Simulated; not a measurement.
# AlNi: response to strain

AlNi is deformed so: equal xx and yy strain of -2 %. What stress and forces result, by LAPW, PAW and all-electron datasets made for the crystal?

Program: an electronic-structure code. Level of theory: DFT PBE, scalar-relativistic. These are calculated values, not measurements.

**1. Starting point**

It takes space group Pm-3m (No. 221, cubic). The conventional cell has a = 2.881 Å, b = 2.881 Å, c = 2.881 Å, α = 90.00°, β = 90.00°, γ = 90.00°. Al (site symmetry m-3m) is surrounded by 8 Ni at 2.50 Å. Around Ni (site symmetry m-3m) lie 8 Al at 2.50 Å.

Structure file:

```cif
data_structure
_symmetry_space_group_name_H-M 'P 1'
_symmetry_Int_Tables_number 1
_cell_length_a 2.8810
_cell_length_b 2.8810
_cell_length_c 2.8810
_cell_angle_alpha 90.000
_cell_angle_beta 90.000
_cell_angle_gamma 90.000
_cell_volume 23.91
loop_
_atom_site_label
_atom_site_type_symbol
_atom_site_fract_x
_atom_site_fract_y
_atom_site_fract_z
_atom_site_occupancy
Al1 Al 0.00000 0.00000 0.00000 1
Ni1 Ni 0.50000 0.50000 0.50000 1
```

Atoms are numbered in the order of the input: Al1, Ni2.

**2. After the deformation**

Space group Pm-3m before, P4/mmm after.

**3. Full-potential LAPW**

Input file input.yaml:

```yaml
crystal:
  lattice:
    - [2.82338, 0.0, 0.0]
    - [0.0, 2.82338, 0.0]
    - [0.0, 0.0, 2.881]
  atoms:
    - { symbol: Al, position: [0.0, 0.0, 0.0] }
    - { symbol: Ni, position: [0.5, 0.5, 0.5], spin: 1.5 }
magnetization:
  spin_polarized: true
kpoints:
  mp_grid: { grid: [13, 13, 13] }
  band_path:
    path:
      - [0.0, 0.0, 0.0]
      - [0.0, 0.5, 0.0]
      - [0.5, 0.5, 0.0]
      - [0.0, 0.0, 0.0]
      - [0.0, 0.0, 0.5]
      - [0.0, 0.5, 0.5]
      - [0.5, 0.5, 0.5]
      - [0.0, 0.0, 0.5]
      - [0.0, 0.5, 0.0]
    npoints: 5
scf:
  occupations: { method: fermi_dirac, width: 0.05 }
hamiltonian:
  xc: pbe
  pseudopotentials: { kind: all_electron, lapw: { basis_error: 0.0005 } }
output:
  forces: true
  stress: true
  eigenvalues: true
```

The run is started by

```sh
$ dft run input.yaml --threads 1 --pin off --max-ram 3072MiB --backend cpu --events-out ev --progress --plain --runs-dir out
```

Standard output, cut to the lines that bear on the results:

```text
LAPW: plane waves up to 8.674 Å⁻¹, error target 5.0e-4 eV per atom; small_component_spin mean_spin; Al in spheres of 1.133 Å, 11 of its electrons in bands, Dirac shells []; Ni in spheres of 1.328 Å, 18 of its electrons in bands, Dirac shells []
[...]
Pseudopotentials: kind: all_electron
Pseudopotential: Al, LAPW, valence charge 11, Koelling and Harmon's equation, gaussian nucleus
Pseudopotential: Ni, LAPW, valence charge 18, Koelling and Harmon's equation, gaussian nucleus
Functional definition: PBE
[...]
Crystal: 2 atoms, lattice volume = 22.966 Å³
Basis set: ecut = 286.66698404215714 eV, 251 PW (Γ), exchange–correlation at level 2
Bands: 20, of which v1, the nominal top of the filled ones, is band 15 counted from 1 (14 counted from 0)
Symmetry: 16 space group operations
Space group: P4/mmm (ITA 123), of the structure as read, at distance tolerance 2.8e-5 Å
Magnetic group: BNS 123.339 (UNI 999), of the structure as read, at distance tolerance 2.8e-5 Å
k-points: 196 of 2197
[...]
Starting moments: Σ|m| = 1.5 μB on 1 of 2 sites
[...]
SCF iter   1: F=—  HF=-47991.984261 eV  |F-HF|=—  |Δ(HF+E_count)|=         —  Δρ=5.50e-2 (↑3.59e-2 ↓5.50e-2)  dr2=4.10e-1  dr2_m=3.94e-1  M=0.107 μB ∫|m|=0.203 μB  β_m=0.30  ethr=1.41e-3  ⟨swp⟩=2.0  Hψ=54231  notcnv=0
[...]
SCF iter  11: F=-47991.661307 eV  HF=-47991.661307 eV  |F-HF|=7.28e-12  |Δ(HF+E_count)|=  3.64e-11  Δρ=3.71e-8 (↑3.67e-8 ↓3.71e-8)  dr2=3.60e-13  dr2_m=2.41e-13  M=0.000 μB ∫|m|=0.000 μB  ethr=1.05e-12 (applied; sched 1.00e-12)  ⟨swp⟩=2.1  Hψ=20605  notcnv=0
[...]
WARN: the starting moments were not kept: the SCF closed with an absolute magnetisation of 5.9e-7 μB, where they sum to 1.5 μB in size (1 site). That is at most 0.1 of that sum. Measured as dr2_m measures the in/out step, that magnetisation stands 3.8e-14 eV from none, at or under the [...]
NSCF: frozen V_eff on 41 k-points
SCF converged after 11 iterations
Magnetization: 0.0000 μB (14.5000 up, 14.5000 down)
Absolute magnetization: 0.0000 μB (∫|ρ↑−ρ↓|)
Spin contamination: 0.0000 ħ² per cell (⟨S²⟩ above its minimum at these occupations)
Per-site moments (μB) at R_I (Å): [(1.7809811581059876e-7, 1.1334581945033846), (-2.197726001185174e-7, 1.3284064202906039)]
Free energy (F): -47991.661307 eV
[...]
E sigma→0 (E₀):  -47991.658877 eV
Entropy (-TS):   -0.004860 eV (-2.430 meV/atom)
Fermi energy:    16.077729 eV
[...]
--- Forces (eV/Å), atoms counted from 1 ---
  atom   1  Al     0.00000000    -0.00000000     0.00000000
  atom   2  Ni     0.00000000     0.00000000     0.00000000
[...]
--- Stress (GPa, compression-positive) ---
       10.051387       0.000000       0.000000
        0.000000      10.051387       0.000000
        0.000000       0.000000       7.958791
  P = ⅓ Tr σ = 9.3539 GPa (93.539 kbar)
--- Band table (eV; the first three rows and the last of 392) ---
  k-point 0 ↑: bands = ["-87.3115", "-86.7505", "-48.2109", "-48.2095", "-48.2095", "-47.7134", "-47.7024", "-47.7024", "4.6270", "12.6500", "12.6748", "14.4614", "14.4614", "14.5219", "21.2445", "21.9841", "21.9841", "24.2472", "24.4306", "30.5608"]
[...]
```

It took 41 s on 1 thread of Intel Xeon 6975P-C (Granite Rapids), shared host; peak memory 0.84 GiB.

In short: pressure 9.35 GPa; no gap; the start moments died away.

**4. PAW with frozen cores**

Input file input.yaml:

```yaml
crystal:
  lattice:
    - [2.82338, 0.0, 0.0]
    - [0.0, 2.82338, 0.0]
    - [0.0, 0.0, 2.881]
  atoms:
    - { symbol: Al, position: [0.0, 0.0, 0.0] }
    - { symbol: Ni, position: [0.5, 0.5, 0.5], spin: 1.5 }
magnetization:
  spin_polarized: true
kpoints:
  mp_grid: { grid: [13, 13, 13] }
scf:
  occupations: { method: fermi_dirac, width: 0.05 }
hamiltonian:
  xc: pbe
  pseudopotentials: { kind: paw }
output:
  forces: true
  stress: true
  eigenvalues: true
  efg: { contact_densities: true }
```

The run is started by

```sh
$ dft run input.yaml --threads 1 --pin off --max-ram 3072MiB --backend cpu --events-out ev --progress --plain --runs-dir out
```

Standard output, cut to the lines that bear on the results:

```text
[...]
Pseudopotentials: kind: paw
Pseudopotential: Al, paw, valence charge 3, recommended cutoff 420 eV (normal)
Pseudopotential: Ni, paw, valence charge 18, recommended cutoff 420 eV (normal)
[... 1 set-up line as earlier in the session ...]
[...]
Crystal: 2 atoms, lattice volume = 22.966 Å³
Basis set: ecut = 420 eV, 461 PW (Γ), exchange–correlation on 40×40×40 points (8 copies of the dense FFT grid, shifted against one another)
Bands: 16, of which v1, the nominal top of the filled ones, is band 11 counted from 1 (10 counted from 0)
[... 2 set-up lines as earlier in the session ...]
Magnetic group: BNS 123.339 (UNI 999), of the structure as read, at distance tolerance 2.8e-5 Å
k-points: 196 of 2197
[...]
Starting moments: Σ|m| = 1.5 μB on 1 of 2 sites
[...]
WARN: the starting moments were not kept: the SCF closed with an absolute magnetisation of 8.1e-7 μB, where they sum to 1.5 μB in size (1 site). That is at most 0.1 of that sum. Measured as dr2_m measures the in/out step, that magnetisation stands 2.2e-13 eV from none, at or under the [...]
--- Forces (eV/Å), atoms counted from 1 ---
  atom   1  Al    -0.00000000     0.00000000     0.00000000
  atom   2  Ni     0.00000000     0.00000000     0.00000000
[...]
--- Stress (GPa, compression-positive) ---
       10.124138       0.000000       0.000000
        0.000000      10.124138       0.000000
        0.000000       0.000000       8.023789
  P = ⅓ Tr σ = 9.4240 GPa (94.240 kbar)
--- PAW observables at the nuclei: V_zz in 10²¹ V/m², potentials from the cell's mean, atoms counted from 1 ---
  atom   1  Al V_zz =    +0.070568   η = 0.0000   by run symmetry: allowed
            electrostatic potential = -1236.570779 V   contact ρ = 10082.977306 e/Å³   contact ρ_s (e/Å³): all electrons +0.000003, valence +0.000003
  atom   2  Ni V_zz =    +0.506698   η = 0.0000   by run symmetry: allowed
            electrostatic potential = -3573.534001 V   contact ρ = 130405.295334 e/Å³   contact ρ_s (e/Å³): all electrons -0.000003, valence -0.000002
--- Band table (eV; the first three rows and the last of 392) ---
  k-point 0 ↑: bands = ["-88.7130", "-49.1226", "-49.1104", "-49.1104", "3.2294", "11.2446", "11.2697", "13.0574", "13.0574", "13.1182", "19.8549", "20.5954", "20.5954", "22.8081", "22.9880", "29.1580"]
[...]
```

Run time: 6.7 s. Hardware: 1 thread of Intel Xeon 6975P-C (Granite Rapids), shared host; peak memory 0.49 GiB.

This run gives: pressure 9.42 GPa; no gap; the start moments died away; Vzz Al1 0.07 (η = 0.00), Ni2 0.51 (η = 0.00) (10²¹ V/m²).

**5. Datasets made for this crystal**

Changes to input.yaml since step 4:

```diff
@@ -16,3 +16,3 @@
   xc: pbe
-  pseudopotentials: { kind: paw }
+  pseudopotentials: { kind: all_electron, datasets: crystal }
 output:
```

The run is started by

```sh
$ dft run input.yaml --threads 1 --pin off --max-ram 3072MiB --backend cpu --events-out ev --progress --plain --runs-dir out
```

Standard output, cut to the lines that bear on the results:

```text
[...]
[... 1 set-up line as earlier in the session ...]
Pseudopotential: Al, paw, valence charge 11, recommended cutoff 280 eV (normal), Koelling and Harmon's equation, gaussian nucleus
Pseudopotential: Ni, paw, valence charge 18, recommended cutoff 280 eV (normal), Koelling and Harmon's equation, gaussian nucleus
[... 1 set-up line as earlier in the session ...]
[...]
a search for the magnetic state begins, with frozen cores and fixed partial waves. It gives no result and prints no iterations
the search for the magnetic state of this step took 11 SCF iterations with frozen cores. It stayed in its first state, in which the spheres begin
Crystal: 2 atoms, lattice volume = 22.966 Å³
Basis set: ecut = 280 eV, 251 PW (Γ), exchange–correlation on 32×32×32 points (8 copies of the dense FFT grid, shifted against one another)
Bands: 20, of which v1, the nominal top of the filled ones, is band 15 counted from 1 (14 counted from 0)
[... 2 set-up lines as earlier in the session ...]
[...]
WARN: the starting moments were not kept: the SCF closed with an absolute magnetisation of 1.8e-8 μB, where they sum to 1.5 μB in size (1 site). That is at most 0.1 of that sum. Measured as dr2_m measures the in/out step, that magnetisation stands 2.5e-16 eV from none, at or under the [...]
--- Forces (eV/Å), atoms counted from 1 ---
  atom   1  Al    -0.00000000     0.00000000     0.00000000
  atom   2  Ni    -0.00000000    -0.00000000     0.00000000
[...]
--- Stress (GPa, compression-positive) ---
       10.052301       0.000000       0.000000
        0.000000      10.052301       0.000000
        0.000000       0.000000       7.959296
  P = ⅓ Tr σ = 9.3546 GPa (93.546 kbar)
--- PAW observables at the nuclei: V_zz in 10²¹ V/m², potentials from the cell's mean, atoms counted from 1 ---
  atom   1  Al V_zz =    +0.068586   η = 0.0000   by run symmetry: allowed
            electrostatic potential = -1236.295289 V   contact ρ = 10089.106728 e/Å³   contact ρ_s (e/Å³): all electrons +0.000000, valence -0.000000
  atom   2  Ni V_zz =    +0.515680   η = 0.0000   by run symmetry: allowed
            electrostatic potential = -3573.593696 V   contact ρ = 130476.638379 e/Å³   contact ρ_s (e/Å³): all electrons +0.000000, valence -0.000000
--- Band table (eV; the first three rows and the last of 392) ---
  k-point 0 ↑: bands = ["-87.3115", "-86.7507", "-48.2111", "-48.2097", "-48.2097", "-47.7133", "-47.7024", "-47.7024", "4.6270", "12.6501", "12.6748", "14.4615", "14.4615", "14.5219", "21.2445", "21.9842", "21.9842", "24.2472"]
[...]
```

Wall time 39 s (1 thread of Intel Xeon 6975P-C (Granite Rapids), shared host); peak memory 0.9 GiB.

This run gives: pressure 9.35 GPa; no gap; the start moments died away; Vzz Al1 0.07 (η = 0.00), Ni2 0.52 (η = 0.00) (10²¹ V/m²).

**6. Side by side**

Stress (GPa, compression positive):

| method | xx | yy | zz | yz | xz | xy |
| --- | --- | --- | --- | --- | --- | --- |
| LAPW | 10.05 | 10.05 | 7.96 | 0.00 | 0.00 | 0.00 |
| PAW | 10.12 | 10.12 | 8.02 | 0.00 | 0.00 | 0.00 |
| crystal datasets | 10.05 | 10.05 | 7.96 | 0.00 | 0.00 | 0.00 |

| method | pressure (GPa) | Vzz Al1 (10²¹ V/m²) | Vzz Ni2 (10²¹ V/m²) | SCF cycles, all passes |
| --- | --- | --- | --- | --- |
| LAPW | 9.35 | – | – | 11 |
| PAW | 9.42 | 0.07 | 0.51 | 11 |
| crystal datasets | 9.35 | 0.07 | 0.52 | 13 |

**7. Summary of results**

```
                                 quantity                                           value
                                 pressure  LAPW 9.35, PAW 9.42, crystal datasets 9.35 GPa
largest shear or deviatoric stress (LAPW)                                        1.40 GPa
```

The largest part of the stress beyond the pressure is 1.40 GPa in size, in the zz component; the atoms are carried along and not relaxed. No run of the undeformed cell stands beside it, so the pressure holds what the given cell had before the change. PAW: stress within 0.07 GPa of LAPW. Crystal datasets: stress within 0.01 GPa of LAPW.
